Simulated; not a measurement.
# InH2+ (singlet): correlated methods under varied settings at distance In1–H2 = 1.315 Å

What do other methods and options give for InH2+ (singlet) at this geometry, and how long do they take?

Computed with an electronic-structure code, Gaussian basis. Level: the settings change from run to run.

31 further runs of the same task are left out: 12 for a known fault of the program, 1 for a mislabelled method, 14 that didn't finish, 4 set aside as unsound or not needed.

## (1) What is computed

The geometry derives from a PBE0/def2-TZVP stationary point (not a proven minimum). One bond is set to the value named and the two fragments are kept rigid. No spin-orbit coupling is included. Elements past krypton take def2 core potentials.

3 atoms, charge 1, spin multiplicity 1.

Atoms are counted from 1 here; the program's logs count them from 0.

Bond lengths: In1–H2 1.315 Å, In1–H3 1.665 Å. Angles: H2–In1–H3 180.0°.

## (2) FCI/def2-mTZVP

in.yaml reads:

```yaml
crystal:
  periodic: [false, false, false]
  atoms:
    - {symbol: In, position_ang: [0.000000, 0.000000, 0.116800]}
    - {symbol: H, position_ang: [0.000000, 0.000000, 1.431800]}
    - {symbol: H, position_ang: [0.000000, 0.000000, -1.548600]}
basis:
  gaussian: {orbitals: def2-mTZVP}
total_charge: 1
correlation: {method: fci, electrons: outside_noble_gas}
```

Launch:

```
$ dft run in.yaml --threads 1 --pin off --events-out ev --progress --plain --max-ram 2393MiB
```

What it wrote:

```text
Functional definition: HF
  name "HF"
  cite "Fock, Z. Phys. 61, 126 (1930) doi:10.1007/BF01340294"
  parent pbe
  exchange = exact_x
  correlation = 0
852 factors; integrals over basis functions are off by at most 2.3e-7 eV
mean field evaluation 1: about -5170.6481 eV, gradient 7.9e0 eV
mean field evaluation 2: about -5170.6504 eV, gradient 7.9e0 eV
mean field evaluation 4: about -5170.9397 eV, gradient 3.3e-1 eV
mean field evaluation 8: about -5170.9399 eV, gradient 7.6e-5 eV
mean field -5170.93993397 eV, -190.0285375843 hartree, gradient 2.5e-6 eV, S^2 0.000000; 0 other end points of the search recorded, 0 dependent functions left out
9 core orbitals not correlated: weight in the atoms' cores, before any rotation towards them, 0.976 or more for the frozen orbitals, at most 0.018 for the correlated occupied ones
reference -5170.93993397 eV, -190.0285375843 hartree; 2, 2 occupied and 31, 31 virtual orbitals, 852 factors
state -5172.27074780 eV, -190.0774440905 hartree
Total energy: -5172.27074780 eV, -190.0774440905 hartree
```

It took 1.4 s on 1 thread of Arm Neoverse V2, shared host.

From the report: 78,032 determinants, symmetry A1.

## (3) CCSD/def2-SVP

Edit in.yaml of step 2 so:

```diff
@@ -7,4 +7,6 @@
 basis:
-  gaussian: {orbitals: def2-mTZVP}
+  gaussian: {orbitals: def2-SVP}
 total_charge: 1
-correlation: {method: fci, electrons: outside_noble_gas}
+magnetization: {spin_polarized: false}
+hamiltonian: {xc: {name: r2SCAN}}
+correlation: {method: ccsd, electrons: outside_noble_gas}
```

Launched as before.

What it wrote (excerpt; [...] marks lines left out):

```text
Functional definition: r2SCAN
  name "r2SCAN"
  cite "Furness, Kaplan, Ning, Perdew & Sun, J. Phys. Chem. Lett. 11, 8208 (2020) doi:10.1021/acs.jpclett.0c02405"
  cite "Furness, Kaplan, Ning, Perdew & Sun, J. Phys. Chem. Lett. 11, 9248 (2020) doi:10.1021/acs.jpclett.0c03077"
  parent r2scan
[...]
441 factors; integrals over basis functions are off by at most 4.7e-4 eV
[...]
mean field -5198.18257480 eV, -191.0296861691 hartree, gradient 9.4e-7 eV, S^2 0.000000; 0 other end points of the search recorded, 0 dependent functions left out
9 core orbitals not correlated: weight in the atoms' cores, before any rotation towards them, 0.973 or more for the frozen orbitals, at most 0.018 for the correlated occupied ones
reference -5170.62869932 eV, -190.0170999218 hartree; 2, 2 occupied and 25, 25 virtual orbitals, 441 factors
second order -1.26684173 eV of doubles, -0.14734205 eV of singles
cycle   1  -1.68775882 eV  change   -2.8e-1 eV  update   4.0e-2
[...]
cycle   8  -1.79521232 eV  change   -1.3e-6 eV  update   2.6e-6
Total energy: -5172.42391163 eV, -190.0830727577 hartree
```

It took 1.6 s on 1 thread of Arm Neoverse V2, shared host.

From the report: correlation -1.7952 eV; T1 0.033; largest double amplitude 0.07. The orbitals are Kohn-Sham ones, so correlation energy and T1 don't compare with those on Hartree-Fock orbitals.

## (4) NEVPT4(SD)(2,8)/def2-SVP

Edit in.yaml of step 3 so:

```diff
@@ -9,4 +9,4 @@
 total_charge: 1
-magnetization: {spin_polarized: false}
-hamiltonian: {xc: {name: r2SCAN}}
-correlation: {method: ccsd, electrons: outside_noble_gas}
+correlation: {method: fic_nevpt4_sd, electrons: outside_noble_gas, active_space: {window: {electrons: 2, orbitals: 8}}}
+accuracy: high
+scf: {lower_state_search: off}
```

The command is unchanged.

What it wrote (excerpt; [...] marks lines left out):

```text
Functional definition: HF
  name "HF"
  cite "Fock, Z. Phys. 61, 126 (1930) doi:10.1007/BF01340294"
  parent pbe
[...]
820 factors; integrals over basis functions are off by at most 2.8e-9 eV
[...]
mean field -5170.95121623 eV, -190.0289522000 hartree, gradient 4.0e-9 eV, S^2 0.000000; 0 other end points of the search recorded, 0 dependent functions left out
reference -5170.95121623 eV, -190.0289522000 hartree; 11, 11 occupied and 25, 25 virtual orbitals, 820 factors
state -5171.71051533 eV, -190.0568559271 hartree
state -5171.71051533 eV, -190.0568559271 hartree; corrected -5172.53723943 eV, -190.0872374772 hartree
Total energy: -5172.53723943 eV, -190.0872374772 hartree
Checks for a lower state left out: stability, starts, cluster_reference, orbital_swaps, neighbouring_geometries, increment
```

It took 3.2 s on 1 thread of Arm Neoverse V2, shared host.

From the report: 24 determinants; active occupations 1.96, 0.02, 0.01, 0.01, 0.00, 0.00, 0.00, 0.00.

## (5) BCCD(T) on RHF/def2-TZVPP

in.yaml reads:

```yaml
crystal:
  periodic: [false, false, false]
  atoms:
    - {symbol: In, position_ang: [0.000000, 0.000000, 0.116800]}
    - {symbol: H, position_ang: [0.000000, 0.000000, 1.431800]}
    - {symbol: H, position_ang: [0.000000, 0.000000, -1.548600]}
basis:
  gaussian: {orbitals: def2-TZVPP}
total_charge: 1
magnetization: {spin_polarized: false}
hamiltonian: {pseudopotentials: {relativity: scalar}}
correlation: {method: bccd_t, electrons: outside_noble_gas, diis_vectors: 4}
accuracy: high
```

The command is unchanged.

What it wrote (excerpt; [...] marks lines left out):

```text
Functional definition: HF
  name "HF"
  cite "Fock, Z. Phys. 61, 126 (1930) doi:10.1007/BF01340294"
  parent pbe
[...]
1343 factors; integrals over basis functions are off by at most 3.0e-9 eV
[...]
mean field -5171.19936778 eV, -190.0380716010 hartree, gradient 2.4e-8 eV, S^2 0.000000; 0 other end points of the search recorded, 0 dependent functions left out
9 core orbitals not correlated: weight in the atoms' cores, before any rotation towards them, 0.975 or more for the frozen orbitals, at most 0.018 for the correlated occupied ones
reference -5171.19936778 eV, -190.0380716010 hartree; 2, 2 occupied and 67, 67 virtual orbitals, 1343 factors
second order -1.47318224 eV of doubles, -0.00000000 eV of singles
cycle   1  -1.73098425 eV  change   -2.6e-1 eV  update   4.0e-2
[...]
cycle  19  -1.84810831 eV  change  -2.9e-10 eV  update  3.9e-10
perturbative correction -0.01634506 eV, -0.0006006698 hartree
Total energy: -5173.06382115 eV, -190.1065889987 hartree
Relativity: scalar
```

Wall time 3.6 s (1 thread of Arm Neoverse V2, shared host); peak memory 0.34 GiB.

From the report: correlation -1.8645 eV; largest double amplitude 0.07.

## (6) CCSD(T) on RHF/def2-TZVP

in.yaml reads:

```yaml
crystal:
  periodic: [false, false, false]
  atoms:
    - {symbol: In, position_ang: [0.000000, 0.000000, 0.116800]}
    - {symbol: H, position_ang: [0.000000, 0.000000, 1.431800]}
    - {symbol: H, position_ang: [0.000000, 0.000000, -1.548600]}
basis:
  gaussian: {orbitals: def2-TZVP}
total_charge: 1
magnetization: {spin_polarized: false}
correlation: {method: ccsd_t, electrons: valence, diis_vectors: 2}
output: {forces: true}
```

Same command.

What it wrote (excerpt; [...] marks lines left out):

```text
Functional definition: HF
  name "HF"
  cite "Fock, Z. Phys. 61, 126 (1930) doi:10.1007/BF01340294"
  parent pbe
[...]
589 factors; integrals over basis functions are off by at most 1.1e-3 eV
[...]
mean field -5171.18157034 eV, -190.0374175572 hartree, gradient 7.3e-7 eV, S^2 0.000000; 0 other end points of the search recorded, 0 dependent functions left out
4 core orbitals not correlated: weight in the atoms' cores, before any rotation towards them, 1.000 or more for the frozen orbitals, at most 0.000 for the correlated occupied ones
reference -5171.18157034 eV, -190.0374175572 hartree; 7, 7 occupied and 51, 51 virtual orbitals, 589 factors
second order -7.22920582 eV of doubles, -0.00000000 eV of singles
cycle   1  -7.16237544 eV  change    6.7e-2 eV  update   6.7e-2
[...]
cycle  10  -7.38643276 eV  change    3.0e-6 eV  update   4.0e-6
perturbative correction -0.15829823 eV, -0.0058173527 hartree
[...]
Total energy: -5178.72630133 eV, -190.3146813071 hartree
Atom 0 at     0.000000     0.000000     0.116800 Å, force     0.000000    -0.000000   -11.482751 eV/Å
Atom 1 at     0.000000     0.000000     1.431800 Å, force    -0.000000     0.000000    11.376350 eV/Å
Atom 2 at     0.000000     0.000000    -1.548600 Å, force     0.000000    -0.000000     0.106401 eV/Å
Dipole moment:    -0.000000     0.000000     0.034624 e Å
```

Wall time 4.2 s (1 thread of Arm Neoverse V2, shared host).

From the report: correlation -7.5447 eV; T1 0.014; largest double amplitude 0.07.

## (7) MRCISD+Q(relaxed)(2,7)/def2-SVP

in.yaml reads:

```yaml
crystal:
  periodic: [false, false, false]
  atoms:
    - {symbol: In, position_ang: [0.000000, 0.000000, 0.116800]}
    - {symbol: H, position_ang: [0.000000, 0.000000, 1.431800]}
    - {symbol: H, position_ang: [0.000000, 0.000000, -1.548600]}
basis:
  gaussian: {orbitals: def2-SVP}
total_charge: 1
correlation: {method: fic_mrcisd_q_relaxed, electrons: outside_noble_gas, active_space: {window: {electrons: 2, orbitals: 7}, states: [{multiplicity: 1, weights: [1, 1, 0.5]}, {multiplicity: 3, weights: [1]}]}}
accuracy: high
```

Launched as before.

What it wrote (excerpt; [...] marks lines left out):

```text
Functional definition: HF
  name "HF"
  cite "Fock, Z. Phys. 61, 126 (1930) doi:10.1007/BF01340294"
  parent pbe
[...]
820 factors; integrals over basis functions are off by at most 2.8e-9 eV
[...]
mean field -5170.95121623 eV, -190.0289522000 hartree, gradient 4.0e-9 eV, S^2 0.000000; 0 other end points of the search recorded, 0 dependent functions left out
reference -5170.95121623 eV, -190.0289522000 hartree; 11, 11 occupied and 25, 25 virtual orbitals, 820 factors
state -5171.59532228 eV, -190.0526226607 hartree
state -5164.28956373 eV, -189.7841409858 hartree
state -5164.28278874 eV, -189.7838920097 hartree
contracted CI cycle   1: correlation 0.00000000 eV, 0.0000000000 hartree, residual 7.27e0 eV
contracted CI cycle   2: correlation -0.90612806 eV, -0.0332995920 hartree, residual 1.86e0 eV
[...]
contracted CI cycle  14: correlation -1.23712064 eV, -0.0454633450 hartree, residual 7.69e-5 eV
contracted CI cycle  15: correlation -1.23712064 eV, -0.0454633450 hartree, residual 2.75e-5 eV
contracted CI cycle  16: correlation -1.23712064 eV, -0.0454633450 hartree, residual 9.77e-6 eV
contracted CI cycle  17: correlation -1.23712064 eV, -0.0454633450 hartree, residual 3.58e-6 eV
contracted CI cycle  18: correlation -1.23712064 eV, -0.0454633450 hartree, residual 1.34e-6 eV
contracted CI cycle  19: correlation -1.23712064 eV, -0.0454633450 hartree, residual 5.97e-7 eV
contracted CI cycle  20: correlation -1.23712064 eV, -0.0454633450 hartree, residual 3.30e-7 eV
contracted CI cycle  21: correlation -1.23712064 eV, -0.0454633450 hartree, residual 2.00e-7 eV
contracted CI cycle  22: correlation -1.23712064 eV, -0.0454633450 hartree, residual 8.41e-8 eV
state -5164.87541110 eV, -189.8056704795 hartree; corrected -5166.20758958 eV, -189.8546271357 hartree
Total energy: -5167.93857420 eV, -189.9182396473 hartree
```

Run time: 8 s. Hardware: 1 thread of Arm Neoverse V2, shared host.

From the report: 25 determinants; active occupations (of the averaged states) 1.26, 0.43, 0.29, 0.03, 0.00, 0.00, 0.00.

## (8) All runs side by side

| level | correlated | functions | energy (eV) | time |
| --- | --- | --- | --- | --- |
| FCI/def2-mTZVP | outside noble gas | 42 | -5172.2707 | 1.4 s |
| CCSD/def2-SVP (on r2SCAN orbitals) | outside noble gas | 36 | -5172.4239 | 1.6 s |
| NEVPT4(SD)(2,8)/def2-SVP | outside noble gas | 36 | -5172.5372 | 3.2 s |
| BCCD(T) on RHF/def2-TZVPP (relativity set) | outside noble gas | 78 | -5173.0638 | 3.6 s |
| CCSD(T) on RHF/def2-TZVP | valence | 62 | -5178.7263 | 4.2 s |
| MRCISD+Q(relaxed)(2,7)/def2-SVP (mean of several states) | outside noble gas | 36 | -5167.9386 | 8 s |

## (9) Summary of results

| quantity | value |
| --- | --- |
| runs | 6 |
| quickest | FCI/def2-mTZVP, 1.4 s |
| slowest | MRCISD+Q(relaxed)(2,7)/def2-SVP (mean of several states), 8 s |

**Reading.** Total energies in different bases, with other cores or another treatment of relativity can't be set against each other. MRCISD+Q(relaxed)(2,7)/def2-SVP (mean of several states) took 6 times as long as FCI/def2-mTZVP; the jobs differ in more than the method.
